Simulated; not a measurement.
# Al2O3: one atom moved over a plane, part 2 of 3

The task, for Al2O3: map the energy of atom 1 (Al) over a plane.

DFT LDA, scalar-relativistic, plane waves, PAW. Earlier steps stand in the parts before.

## Step 12: At p = -0.200, q = -0.100

input.yaml reads:

```yaml
crystal:
  lattice:
    - [1.4941055293, 0.8626222295, 5.7179742698]
    - [-1.4941055293, 0.8626222295, 5.7179742698]
    - [0.0, -1.7252444591, 5.7179742698]
  atoms:
    - { symbol: Al, position: [0.7265413652, 0.8211942217, 0.8558395717] }
    - { symbol: Al, position: [0.3066584394, 0.3066584394, 0.3066584394] }
    - { symbol: O, position: [0.9718615801, 0.9718615801, 0.9718615801] }
    - { symbol: O, position: [0.4178912124, 0.4178912124, 0.4178912124] }
    - { symbol: O, position: [0.1935664583, 0.1935664583, 0.1935664583] }
basis:
  ecutwfc: 420
kpoints:
  mp_grid: { grid: [12, 12, 12] }
hamiltonian:
  xc: lda
scf:
  occupations: { method: gaussian, width: 0.05 }
output:
  forces: true
  stress: true
  eigenvalues: true
  write_density: true
  write_potential: true
  elf: true
  volumetric_format: npy
```

Command:

```bash
$ dft run input.yaml --threads 2 --pin off --max-ram 5120MiB --backend cpu --events-out ev --progress --plain --runs-dir out
```

Standard output:

```text
[... 32 lines left out ...]
SCF 1 converged in 6 iterations: F = -2699.080776 eV  dr2 = 5.37e-9
SCF converged after 6 iterations
Free energy (F): -2699.080776 eV
Harris-Foulkes:  -2699.080776 eV  (|F-HF|=3.42e-9)
Internal energy: -2699.080776 eV  (E = F + TS)
E sigma→0 (E₀):  -2699.080776 eV
Fermi energy:    9.842687 eV
--- Per-component energies (eV) ---
  E_band       = 16.318091
  E_kinetic    = 588.725218
  E_local      = -1028.663607  (includes V_loc(G=0)·N_el)
  E_nonlocal   = 170.540970
  E_hartree    = 376.354834
  E_xc         = -301.710075
  E_vxc        = -345.499739  (∫ρ·V_xc dr)
  E_paw        = -1330.802670  (= ΣΔE_a)
  E_vpaw       = -121.501941  (= ΣTr[D̂ρ^β])
  E_aug_tail   = 0.007797  (compensation charges beyond the density's cutoff)
  E_ewald      = -1173.935441
  E_core_change = 0.402198  (= ΣΔE_core)
  E_smearing   = -0.000000  (= −TS)
  E_closure    = 0.000000  (closes the sum)
  Σ components = -2699.080776   (vs F -2699.080776, Δ=0.00e0)
--- Forces (eV/Å), atoms counted from 1 ---
  atom   1  Al     1.02709797     1.25905459     2.21288660
  atom   2  Al    -0.02103636    -0.02163474    -1.09963763
  atom   3  O      0.02203103     0.01182187     0.44753866
  atom   4  O     -0.37025296    -0.85941751    -1.14538724
  atom   5  O     -0.65783934    -0.38982002    -0.41543444
  max |Σ_I F_I| component: 3.41e-5 eV/Å
--- Stress (GPa, compression-positive) ---
        2.014768       0.146208      -1.674561
        0.146208       4.787214       0.928640
       -1.674561       0.928640       2.641659
  P = ⅓ Tr σ = 3.1479 GPa (31.479 kbar)
--- Band table (eV; the first three rows and the last of 868) ---
  k-point 0: bands = ["-12.0473", "-10.3316", "-8.8439", "2.4599", "3.2244", "3.7957", "3.8009", "5.0632", "5.6226", "6.7980", "7.1827", "7.7313", "11.9541", "15.2555", "15.6047", "20.1233", "20.1882"]
  k-point 1: bands = ["-11.9702", "-10.2935", "-8.8089", "2.3080", "3.0859", "3.7525", "3.8200", "4.9650", "5.5342", "6.6903", "7.0037", "7.6450", "12.3502", "15.4457", "15.8122", "19.8090", "20.3284"]
  k-point 2: bands = ["-11.7486", "-10.1874", "-8.7176", "1.8872", "2.7386", "3.6281", "3.7805", "4.7455", "5.3165", "6.2585", "6.8911", "7.4225", "13.2063", "15.7477", "16.4131", "19.0533", "19.7121"]
  k-point 867: bands = ["-11.7558", "-10.9807", "-8.4038", "1.4509", "3.7769", "3.7840", "5.0731", "5.3256", "5.7657", "6.0105", "6.7699", "7.1695", "13.3032", "14.2072", "15.3489", "19.8821", "19.9406"]
```

Run time: 26 s. Hardware: 2 threads of Oxide Virtual Turin-like (Zen 5), shared host; peak memory 0.91 GiB.

Density in a lattice plane of the grid's cell (edges 2.99 and 2.99 Å, at 0.916 of the third edge), which holds Al and O.

Values in e/Å³, 12 rows by 12 columns:
```
7.02 5.54 2.83 1.06 0.40 0.20 0.15 0.21 0.41 1.11 2.95 5.63
4.64 4.44 2.72 1.17 0.45 0.22 0.13 0.13 0.22 0.52 1.32 2.95
1.98 2.35 1.82 1.00 0.45 0.22 0.12 0.09 0.12 0.23 0.52 1.11
0.72 0.97 0.96 0.70 0.40 0.21 0.12 0.08 0.08 0.12 0.22 0.41
0.32 0.43 0.47 0.41 0.30 0.20 0.13 0.09 0.08 0.09 0.13 0.21
0.17 0.18 0.19 0.18 0.17 0.15 0.14 0.13 0.12 0.12 0.13 0.15
0.17 0.11 0.08 0.08 0.08 0.11 0.15 0.20 0.21 0.22 0.21 0.20
0.30 0.17 0.08 0.06 0.06 0.08 0.17 0.30 0.40 0.45 0.45 0.40
0.76 0.44 0.20 0.08 0.06 0.08 0.18 0.41 0.70 1.00 1.17 1.06
2.00 1.07 0.50 0.20 0.08 0.08 0.19 0.47 0.96 1.82 2.72 2.83
4.66 2.50 1.07 0.44 0.17 0.11 0.18 0.43 0.97 2.35 4.44 5.54
7.17 4.66 2.00 0.76 0.30 0.17 0.17 0.32 0.72 1.98 4.64 7.02
```
Columns run along the first of these edges and rows up along the second, over one cell in 12 and 12 even steps from the bottom left corner. Atoms in the plane (fractional): Al at (0.31, 0.31), O at (0.97, 0.97).

ELF in the same plane.

Ten even steps from '0' (0.00) to '9' (0.84):
```
357899986421124689998754
567899987531112468999876
777899987642111356889988
999999987642101135688999
999999987642100113467899
999999987642100001245789
899999887542100000123567
678888876432100000011235
344444443221100000001112
111111111110111111111111
000000000000012233332211
100000000000123455555432
421000000000124667777765
753100000000136788888887
986310000000136899999999
999741000000137899999999
999975200000137999999899
899998530000137899998777
689999852100136899998655
468999975310125799998643
```
Columns run along the first of these edges and rows up along the second, over one cell in 24 and 20 even steps from the bottom left corner. Atoms in the plane (fractional): Al at (0.31, 0.31), O at (0.97, 0.97).

Both are smooth fields of the valence electrons: close to the nuclei they are not physical.

The highest ELF values outside the cores: 0.88 on the O–Al line, 0.7 Å from O; 0.85 in the shell around O, 0.7 Å from O.

## Step 13: p = -0.200, q = 0.100

Changes to input.yaml since step 12:

```diff
@@ -6,3 +6,3 @@
   atoms:
-    - { symbol: Al, position: [0.7265413652, 0.8211942217, 0.8558395717] }
+    - { symbol: Al, position: [0.7382005059, 0.8328533624, 0.8674987124] }
     - { symbol: Al, position: [0.3066584394, 0.3066584394, 0.3066584394] }
@@ -23,5 +23 @@
   eigenvalues: true
-  write_density: true
-  write_potential: true
-  elf: true
-  volumetric_format: npy
```

Command:

```bash
$ dft run input.yaml --threads 2 --pin off --max-ram 5120MiB --backend cpu --events-out ev --progress --plain --runs-dir out
```

Standard output (excerpt; [...] marks lines left out):

```text
[...]
SCF converged after 6 iterations
Free energy (F): -2699.043463 eV
[...]
E sigma→0 (E₀):  -2699.043463 eV
Fermi energy:    9.883938 eV
[...]
--- Forces (eV/Å), atoms counted from 1 ---
  atom   1  Al     1.72115434     1.34671601    -2.54445709
  atom   2  Al    -0.02219614    -0.01788049     1.09090468
  atom   3  O      0.00358531    -0.00566608    -0.46741971
[...]
--- Stress (GPa, compression-positive) ---
        7.679993       3.971287      -4.968222
        3.971287       2.861015      -2.369119
       -4.968223      -2.369120       0.360485
  P = ⅓ Tr σ = 3.6338 GPa (36.338 kbar)
--- Band table (eV; the first three rows and the last of 868) ---
  k-point 0: bands = ["-12.1076", "-10.3578", "-8.7849", "2.4800", "3.1669", "3.7063", "3.7253", "5.0416", "5.5444", "6.8848", "7.3131", "7.7040", "12.0639", "15.0701", "15.7223", "19.8868"]
[...]
```

Wall time 20 s (2 threads of Oxide Virtual Turin-like (Zen 5), shared host); peak memory 0.91 GiB.

## Step 14: p = -0.100, q = -0.200

Changes to input.yaml since step 13:

```diff
@@ -6,3 +6,3 @@
   atoms:
-    - { symbol: Al, position: [0.7382005059, 0.8328533624, 0.8674987124] }
+    - { symbol: Al, position: [0.758036972, 0.8053634003, 0.8226860753] }
     - { symbol: Al, position: [0.3066584394, 0.3066584394, 0.3066584394] }
```

Command:

```bash
$ dft run input.yaml --threads 2 --pin off --max-ram 5120MiB --backend cpu --events-out ev --progress --plain --runs-dir out
```

Standard output (excerpt; [...] marks lines left out):

```text
[...]
SCF converged after 6 iterations
Free energy (F): -2698.865464 eV
[...]
E sigma→0 (E₀):  -2698.865464 eV
Fermi energy:    9.789554 eV
[...]
--- Forces (eV/Å), atoms counted from 1 ---
  atom   1  Al     0.52922601     0.66184930     4.43306204
  atom   2  Al    -0.01227722    -0.01305777    -2.19111476
  atom   3  O      0.01408126     0.01112844     0.86517071
[...]
--- Stress (GPa, compression-positive) ---
        1.788156      -1.189740       0.507253
       -1.189740       5.021932       1.163079
        0.507253       1.163078      -0.410730
  P = ⅓ Tr σ = 2.1331 GPa (21.331 kbar)
--- Band table (eV; the first three rows and the last of 868) ---
  k-point 0: bands = ["-12.2329", "-10.6107", "-8.3588", "2.2397", "3.4066", "3.7213", "3.7392", "4.5659", "4.9064", "7.5215", "7.7376", "7.8125", "11.7666", "15.1515", "15.9760", "20.0881"]
[...]
```

Run time: 21 s. Hardware: 2 threads of Oxide Virtual Turin-like (Zen 5), shared host; peak memory 0.92 GiB.

## Step 15: At p = -0.100, q = 0.000

Changes to input.yaml since step 14:

```diff
@@ -6,3 +6,3 @@
   atoms:
-    - { symbol: Al, position: [0.758036972, 0.8053634003, 0.8226860753] }
+    - { symbol: Al, position: [0.7696961127, 0.817022541, 0.834345216] }
     - { symbol: Al, position: [0.3066584394, 0.3066584394, 0.3066584394] }
```

Command:

```bash
$ dft run input.yaml --threads 2 --pin off --max-ram 5120MiB --backend cpu --events-out ev --progress --plain --runs-dir out
```

Standard output (excerpt; [...] marks lines left out):

```text
Warning: RAYON_NUM_THREADS=2 ignored (pool sized by the plan → 2); use --threads N
[...]
[... 4 set-up lines as earlier in the session ...]
[...]
Crystal: 5 atoms, lattice volume = 44.218 Å³
Basis set: ecut = 420 eV, 817 PW (Γ), FFT grids on a1−a3, a2−a3, a3
[...]
  atom   5  O     -0.40406014    -0.30525710     0.10270544
[...]
--- Stress (GPa, compression-positive) ---
        0.991663       0.604602      -0.969724
        0.604603       0.581203      -0.341421
       -0.969724      -0.341421       0.568584
  P = ⅓ Tr σ = 0.7138 GPa (7.138 kbar)
--- Band table (eV; the first three rows and the last of 868) ---
  k-point 0: bands = ["-11.9888", "-10.1540", "-9.0006", "2.6001", "3.1709", "3.8013", "3.8045", "5.6911", "5.7224", "6.6623", "6.6987", "7.7317", "12.0904", "15.3436", "15.5363", "20.0682"]
[...]
```

Run time: 15 s. Hardware: 2 threads of Oxide Virtual Turin-like (Zen 5), shared host; peak memory 0.91 GiB.

## Step 16: At p = -0.100, q = 0.200

Changes to input.yaml since step 15:

```diff
@@ -6,3 +6,3 @@
   atoms:
-    - { symbol: Al, position: [0.7696961127, 0.817022541, 0.834345216] }
+    - { symbol: Al, position: [0.7813552535, 0.8286816817, 0.8460043567] }
     - { symbol: Al, position: [0.3066584394, 0.3066584394, 0.3066584394] }
@@ -23 +23,5 @@
   eigenvalues: true
+  write_density: true
+  write_potential: true
+  elf: true
+  volumetric_format: npy
```

Command:

```bash
$ dft run input.yaml --threads 2 --pin off --max-ram 5120MiB --backend cpu --events-out ev --progress --plain --runs-dir out
```

Standard output (excerpt; [...] marks lines left out):

```text
[...]
SCF converged after 6 iterations
Free energy (F): -2698.869901 eV
[...]
E sigma→0 (E₀):  -2698.869901 eV
Fermi energy:    9.948006 eV
[...]
--- Forces (eV/Å), atoms counted from 1 ---
  atom   1  Al     0.90052385     0.73593834    -4.24838494
  atom   2  Al    -0.01066495    -0.00889282     2.17793145
  atom   3  O     -0.00640964    -0.00887419    -0.97073040
[...]
--- Stress (GPa, compression-positive) ---
        8.524962       2.459756      -2.504675
        2.459757       4.491775      -1.861746
       -2.504676      -1.861746      -5.229689
  P = ⅓ Tr σ = 2.5957 GPa (25.957 kbar)
--- Band table (eV; the first three rows and the last of 868) ---
  k-point 0: bands = ["-12.3306", "-10.6539", "-8.2740", "2.2711", "3.3011", "3.5511", "3.5758", "4.5525", "4.8721", "7.6693", "7.7317", "7.9038", "11.9923", "14.9308", "16.0742", "19.6744", "19.7834"]
[...]
```

Run time: 25 s. Hardware: 2 threads of Oxide Virtual Turin-like (Zen 5), shared host; peak memory 0.91 GiB.

Density in a lattice plane of the grid's cell (edges 2.99 and 2.99 Å, at 0.916 of the third edge), which holds Al and O.

Ten even steps from '0' (0.06 e/Å³) to '9' (7.34 e/Å³):
```
987531100000000001134689
987532100000000000123568
776532100000000000012346
444432100000000000001123
233221100000000000000012
111111100000000000000001
001110000000000000000000
000000000000000000000000
000000000000000000000000
000000000000000000000000
000000000000000000000000
000000000000000000000000
000000000000000000000000
000000000000000000000000
000000000000000001111111
110000000000000011122222
321100000000000011234443
542110000000000012345666
764211000000000011346788
986421000000000001246899
```
Columns run along the first of these edges and rows up along the second, over one cell in 24 and 20 even steps from the bottom left corner. Atoms in the plane (fractional): Al at (0.31, 0.31), O at (0.97, 0.97).

ELF in the same plane.

Values, 12 rows by 12 columns:
```
0.36 0.59 0.78 0.79 0.63 0.27 0.11 0.28 0.64 0.78 0.77 0.56
0.68 0.71 0.79 0.79 0.67 0.37 0.13 0.13 0.37 0.65 0.77 0.77
0.83 0.83 0.83 0.80 0.67 0.40 0.15 0.07 0.14 0.40 0.65 0.78
0.79 0.83 0.83 0.78 0.64 0.37 0.14 0.06 0.05 0.14 0.37 0.64
0.48 0.59 0.61 0.58 0.47 0.25 0.11 0.07 0.06 0.07 0.13 0.28
0.12 0.14 0.14 0.14 0.13 0.09 0.09 0.11 0.14 0.15 0.13 0.11
0.10 0.02 0.01 0.02 0.01 0.02 0.09 0.25 0.37 0.40 0.37 0.27
0.48 0.12 0.01 0.02 0.03 0.01 0.13 0.47 0.64 0.67 0.67 0.63
0.78 0.56 0.16 0.03 0.02 0.02 0.14 0.58 0.78 0.80 0.79 0.79
0.83 0.80 0.56 0.16 0.01 0.01 0.14 0.61 0.83 0.83 0.79 0.78
0.69 0.82 0.80 0.56 0.12 0.02 0.14 0.59 0.83 0.83 0.71 0.59
0.35 0.69 0.83 0.78 0.48 0.10 0.12 0.48 0.79 0.83 0.68 0.36
```
Columns run along the first of these edges and rows up along the second, over one cell in 12 and 12 even steps from the bottom left corner. Atoms in the plane (fractional): Al at (0.31, 0.31), O at (0.97, 0.97).

Both are smooth fields of the valence electrons: close to the nuclei they are not physical.

Maxima of ELF outside the ion cores: 0.87 on the O–Al line, 0.6 Å from O; 0.86 in the shell around O, 0.6 Å from O.

## Step 17: p = 0.000, q = -0.100

Changes to input.yaml since step 16:

```diff
@@ -6,3 +6,3 @@
   atoms:
-    - { symbol: Al, position: [0.7813552535, 0.8286816817, 0.8460043567] }
+    - { symbol: Al, position: [0.8011917195, 0.8011917195, 0.8011917195] }
     - { symbol: Al, position: [0.3066584394, 0.3066584394, 0.3066584394] }
@@ -23,5 +23 @@
   eigenvalues: true
-  write_density: true
-  write_potential: true
-  elf: true
-  volumetric_format: npy
```

Command:

```bash
$ dft run input.yaml --threads 2 --pin off --max-ram 5120MiB --backend cpu --events-out ev --progress --plain --runs-dir out
```

Standard output (excerpt; [...] marks lines left out):

```text
[...]
SCF converged after 6 iterations
Free energy (F): -2699.239287 eV
[...]
E sigma→0 (E₀):  -2699.239287 eV
Fermi energy:    9.876705 eV
[...]
--- Forces (eV/Å), atoms counted from 1 ---
  atom   1  Al     0.00000000    -0.00000000     2.21891147
  atom   2  Al    -0.00000000     0.00000000    -1.09662668
  atom   3  O      0.00000000    -0.00000000     0.44601739
[...]
--- Stress (GPa, compression-positive) ---
        0.261899       0.000000       0.000000
        0.000000       0.261899      -0.000000
        0.000000      -0.000000       0.356377
  P = ⅓ Tr σ = 0.2934 GPa (2.934 kbar)
--- Band table (eV; the first three rows and the last of 189) ---
  k-point 0: bands = ["-12.0295", "-10.3037", "-8.7943", "2.4862", "3.2834", "3.8099", "3.8099", "5.3739", "5.3739", "7.0026", "7.0026", "7.7670", "11.9864", "15.3090", "15.6908", "20.1463"]
[...]
```

Wall time 3.7 s (2 threads of Oxide Virtual Turin-like (Zen 5), shared host); peak memory 0.46 GiB.

## Step 18: At p = 0.000, q = 0.100

Changes to input.yaml since step 17:

```diff
@@ -6,3 +6,3 @@
   atoms:
-    - { symbol: Al, position: [0.8011917195, 0.8011917195, 0.8011917195] }
+    - { symbol: Al, position: [0.8128508603, 0.8128508603, 0.8128508603] }
     - { symbol: Al, position: [0.3066584394, 0.3066584394, 0.3066584394] }
@@ -23 +23,5 @@
   eigenvalues: true
+  write_density: true
+  write_potential: true
+  elf: true
+  volumetric_format: npy
```

Command:

```bash
$ dft run input.yaml --threads 2 --pin off --max-ram 5120MiB --backend cpu --events-out ev --progress --plain --runs-dir out
```

Standard output:

```text
[... 32 lines left out ...]
SCF 1 converged in 6 iterations: F = -2699.241367 eV  dr2 = 4.23e-9
SCF converged after 6 iterations
Free energy (F): -2699.241367 eV
Harris-Foulkes:  -2699.241367 eV  (|F-HF|=3.10e-9)
Internal energy: -2699.241367 eV  (E = F + TS)
E sigma→0 (E₀):  -2699.241367 eV
Fermi energy:    9.917806 eV
--- Per-component energies (eV) ---
  E_band       = 16.635614
  E_kinetic    = 588.091754
  E_local      = -1026.177659  (includes V_loc(G=0)·N_el)
  E_nonlocal   = 170.149962
  E_hartree    = 375.604249
  E_xc         = -301.607679
  E_vxc        = -345.396713  (∫ρ·V_xc dr)
  E_paw        = -1330.551248  (= ΣΔE_a)
  E_vpaw       = -121.247585  (= ΣTr[D̂ρ^β])
  E_aug_tail   = 0.007787  (compensation charges beyond the density's cutoff)
  E_ewald      = -1175.160731
  E_core_change = 0.402198  (= ΣΔE_core)
  E_smearing   = -0.000000  (= −TS)
  E_closure    = 0.000000  (closes the sum)
  Σ components = -2699.241367   (vs F -2699.241367, Δ=0.00e0)
--- Forces (eV/Å), atoms counted from 1 ---
  atom   1  Al     0.00000000     0.00000000    -2.15604885
  atom   2  Al     0.00000000    -0.00000000     1.09306854
  atom   3  O     -0.00000000     0.00000000    -0.47291651
  atom   4  O      0.00000000    -0.00000000     0.69299111
  atom   5  O      0.00000000    -0.00000000     0.84286000
  max |Σ_I F_I| component: 4.57e-5 eV/Å
--- Stress (GPa, compression-positive) ---
        1.789923       0.000000       0.000000
        0.000000       1.789923       0.000000
        0.000000       0.000000      -2.090371
  P = ⅓ Tr σ = 0.4965 GPa (4.965 kbar)
--- Band table (eV; the first three rows and the last of 189) ---
  k-point 0: bands = ["-12.0905", "-10.3242", "-8.7395", "2.5116", "3.2240", "3.7254", "3.7254", "5.3188", "5.3188", "7.1205", "7.1205", "7.7341", "12.1015", "15.1414", "15.7932", "19.9419", "19.9419"]
  k-point 1: bands = ["-12.0142", "-10.2856", "-8.7036", "2.3410", "3.0901", "3.6775", "3.7627", "5.2115", "5.2567", "6.8420", "7.1035", "7.6319", "12.5012", "15.3560", "15.9667", "19.7238", "20.1645"]
  k-point 2: bands = ["-11.7950", "-10.1779", "-8.6099", "1.8824", "2.7996", "3.5517", "3.6784", "5.0000", "5.0942", "6.3235", "7.0547", "7.3733", "13.3777", "15.7307", "16.4539", "19.3431", "20.0160"]
  k-point 188: bands = ["-11.8336", "-10.9210", "-8.3141", "1.4602", "3.7061", "3.7061", "5.3693", "5.3693", "5.5344", "5.9184", "7.0844", "7.0844", "13.5801", "14.1434", "15.4060", "20.0147", "20.0147"]
```

Wall time 4.9 s (2 threads of Oxide Virtual Turin-like (Zen 5), shared host); peak memory 0.47 GiB.

Axes a, b and c in the maps are those of this run's conventional cell (a, b, c = 2.988, 2.988, 17.154 Å).

Density in a lattice plane of the grid's cell (edges 2.99 and 17.15 Å, at 0.000 of the third edge), which holds Al and O.

Values in e/Å³, 12 rows by 6 columns:
```
0.42 0.27 0.15 0.15 0.15 0.27
0.06 0.14 0.33 0.40 0.33 0.14
0.12 0.17 0.35 0.53 0.35 0.17
0.06 0.10 0.29 0.48 0.29 0.10
0.04 0.06 0.15 0.22 0.15 0.06
0.10 0.14 0.33 0.54 0.33 0.14
7.43 3.09 0.37 0.11 0.37 3.10
0.11 0.16 0.29 0.36 0.29 0.16
0.59 0.35 0.15 0.13 0.15 0.35
3.66 1.51 0.34 0.15 0.34 1.51
0.05 0.10 0.35 0.64 0.35 0.10
3.42 1.34 0.30 0.13 0.30 1.34
```
Columns run along the first of these edges and rows up along the second, over one cell in 6 and 12 even steps from the bottom left corner. Atoms in the plane (fractional): Al at (1.00, 0.81), Al at (1.00, 0.31), O at (1.00, 0.97), O at (1.00, 0.42), O at (1.00, 0.19).

ELF in the same plane.

Ten even steps from '0' (0.02) to '9' (0.82):
```
896069
101410
027872
002120
127873
000100
017971
002420
004640
005950
994149
795059
621312
008880
951115
396069
972127
006960
002620
995059
```
Columns run along the first of these edges and rows up along the second, over one cell in 6 and 20 even steps from the bottom left corner. Atoms in the plane (fractional): Al at (1.00, 0.81), Al at (1.00, 0.31), O at (1.00, 0.97), O at (1.00, 0.42), O at (1.00, 0.19).

Both are smooth fields of the valence electrons: close to the nuclei they are not physical.

Outside the cores ELF peaks at 0.87 on the O–Al line, 0.7 Å from O; 0.87 in the shell around O, 0.6 Å from O.

## Step 19: At p = 0.100, q = -0.200

Changes to input.yaml since step 18:

```diff
@@ -6,3 +6,3 @@
   atoms:
-    - { symbol: Al, position: [0.8128508603, 0.8128508603, 0.8128508603] }
+    - { symbol: Al, position: [0.8326873263, 0.7853608981, 0.7680382231] }
     - { symbol: Al, position: [0.3066584394, 0.3066584394, 0.3066584394] }
@@ -23,5 +23 @@
   eigenvalues: true
-  write_density: true
-  write_potential: true
-  elf: true
-  volumetric_format: npy
```

Command:

```bash
$ dft run input.yaml --threads 2 --pin off --max-ram 5120MiB --backend cpu --events-out ev --progress --plain --runs-dir out
```

Standard output (excerpt; [...] marks lines left out):

```text
Warning: RAYON_NUM_THREADS=2 ignored (pool sized by the plan → 2); use --threads N
[...]
[... 4 set-up lines as earlier in the session ...]
[...]
Crystal: 5 atoms, lattice volume = 44.218 Å³
Basis set: ecut = 420 eV, 817 PW (Γ), FFT grids on a1−a3, a2−a3, a3
[...]
  atom   5  O      0.03797364     0.07794000    -1.36103544
[...]
--- Stress (GPa, compression-positive) ---
        5.095706       2.057489      -1.823961
        2.057489       1.835017      -1.167457
       -1.823961      -1.167457      -0.379145
  P = ⅓ Tr σ = 2.1839 GPa (21.839 kbar)
--- Band table (eV; the first three rows and the last of 868) ---
  k-point 0: bands = ["-12.2332", "-10.6112", "-8.3585", "2.2389", "3.4049", "3.7238", "3.7381", "4.5803", "4.8928", "7.5217", "7.7231", "7.8260", "11.7663", "15.1505", "15.9774", "20.0914"]
[...]
```

Run time: 23 s. Hardware: 2 threads of Oxide Virtual Turin-like (Zen 5), shared host; peak memory 0.9 GiB.

(Continued in part 3 of 3.)
